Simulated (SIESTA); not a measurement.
# CoMo under changes of volume

One of the cells (13.420 Å³/atom); the others are scaled copies at fixed shape and fractional positions:

```
Mo Co
1.0
     2.71278    0.00000    0.00000
    -1.35639    2.34933    0.00000
     0.00000    0.00000    4.21132
Mo Co
1 1
Direct
  0.33333 0.66667 0.00000
  0.66667 0.33333 0.50000
```

The cell comes from a database or a generator and needn't be the stable form of this composition.

| Property | Result |
| --- | --- |
| Program | SIESTA 5.4.2 |
| Functional | PBE |
| Potentials or basis | PseudoDojo 0.4 standard (PBE files) |
| Basis | DZP (energy shift 0.003 Ry; two zetas on semicore shells) |
| Grid cutoff | 800 Ry |
| Energy shift | 0.003 Ry |
| k mesh | 11 × 11 × 7 |
| Occupations | fermi-dirac, width 0.05 eV |
| Spin | collinear spin, ferromagnetic start |
| Starting moments | [1.0, 2.0] μB |

| volume (Å³/atom) | energy over the lowest point (meV/atom) | pressure (GPa) | moment (μB per cell) |
| --- | --- | --- | --- |
| 12.367 | ? | ? | ? |
| 12.630 | 34.79 | 15.7 | 0.49 |
| 12.894 | 13.85 | 9.6 | 0.54 |
| 13.420 | 0.00 | -1.0 | 0.60 |
| 13.683 | 5.38 | -5.3 | 0.61 |
| 13.946 | 17.58 | -9.3 | 0.63 |

What does the run at 12.367 Å³/atom give?

Energy over the lowest point 65.99 meV/atom; pressure 22.1 GPa; moment 0.41 μB per cell.

Worked out: A Birch-Murnaghan fit of order 3 (a polynomial in V^(-2/3)) to the other rows has its minimum at 13.37 Å³/atom with B0 = V·E''(V) = 246 GPa and B' = 4.4 at fixed shape and positions, which overstates the stiffness. It gives 66.47 meV/atom at 12.367 Å³/atom, against the run's 65.99, and -dE/dV = 22.8 GPa, against 22.1. A parabola through the other rows of the moment, of slope 0.214 μB per Å³/atom there, extrapolates to 0.44 μB, against the run's 0.41.

Energies are extrapolated to zero smearing.

Caveats: short orbitals over semicore shells can move pressures by several GPa; the basis of atomic orbitals isn't converged, which shifts pressures, moduli and gaps.

Cost: 6 timed runs behind this (PBE single point; inputs of 2 atoms) needed 2.5 to 3.5 min of wall time each (median 3 min), on one thread of Intel Xeon 6975P-C (Granite Rapids). Launch command of the longest: `siesta CoMo.fdf > CoMo.out 2>&1`. The hosts were shared, so the times are rough.
